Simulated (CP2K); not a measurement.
The system is TaNbCN.

```
CELL_PARAMETERS angstrom
5.50395 0.00000 0.00000
4.59400 3.03127 0.00000
4.59400 1.37906 2.69941
ATOMIC_POSITIONS crystal
Ta 0.25590 0.25590 0.25590
Nb 0.74245 0.74245 0.74245
N 0.50393 0.50393 0.50393
C 0.99772 0.99772 0.99772
```

The cell comes from a database or a generator and needn't be the stable form of this composition.

Base run:

- Program: CP2K 2026.2
- Functional: r2SCAN
- Potentials or basis: POTENTIAL_UZH Ta GTH-SCAN-q13, Nb GTH-SCAN-q13, N GTH-SCAN-q5, C GTH-SCAN-q4; TZVP-MOLOPT-SCAN-GTH basis
- Density cutoff: 9184 eV
- k mesh: 10 × 10 × 10
- Occupations: fermi-dirac, width 0.05 eV
- Spin: no spin polarisation

Its results: band gap on the k mesh none (metal or under the smearing width); pressure -7.4 GPa.

Task: The run is repeated on the same cell with these changes: functional from r2SCAN to SCAN. What comes out?

Result: Band gap on the k mesh none (metal or under the smearing width); pressure -8.5 GPa.

Caveats: the basis of atomic orbitals isn't converged, which shifts pressures, moduli and gaps.

Not every run made on this cell is shown here.

Wall times with 4 atoms in the input: r2SCAN band structure, 5.1 min; SCAN band structure, 5.3 min. They ran on 3 MPI ranks of Arm Neoverse V1. Launch command: `OMP_NUM_THREADS=1 mpirun -n 3 cp2k.psmp -i tanbcn_bands.inp -o tanbcn_bands.out`. This isn't a like-for-like benchmark. The hosts were shared with other jobs.
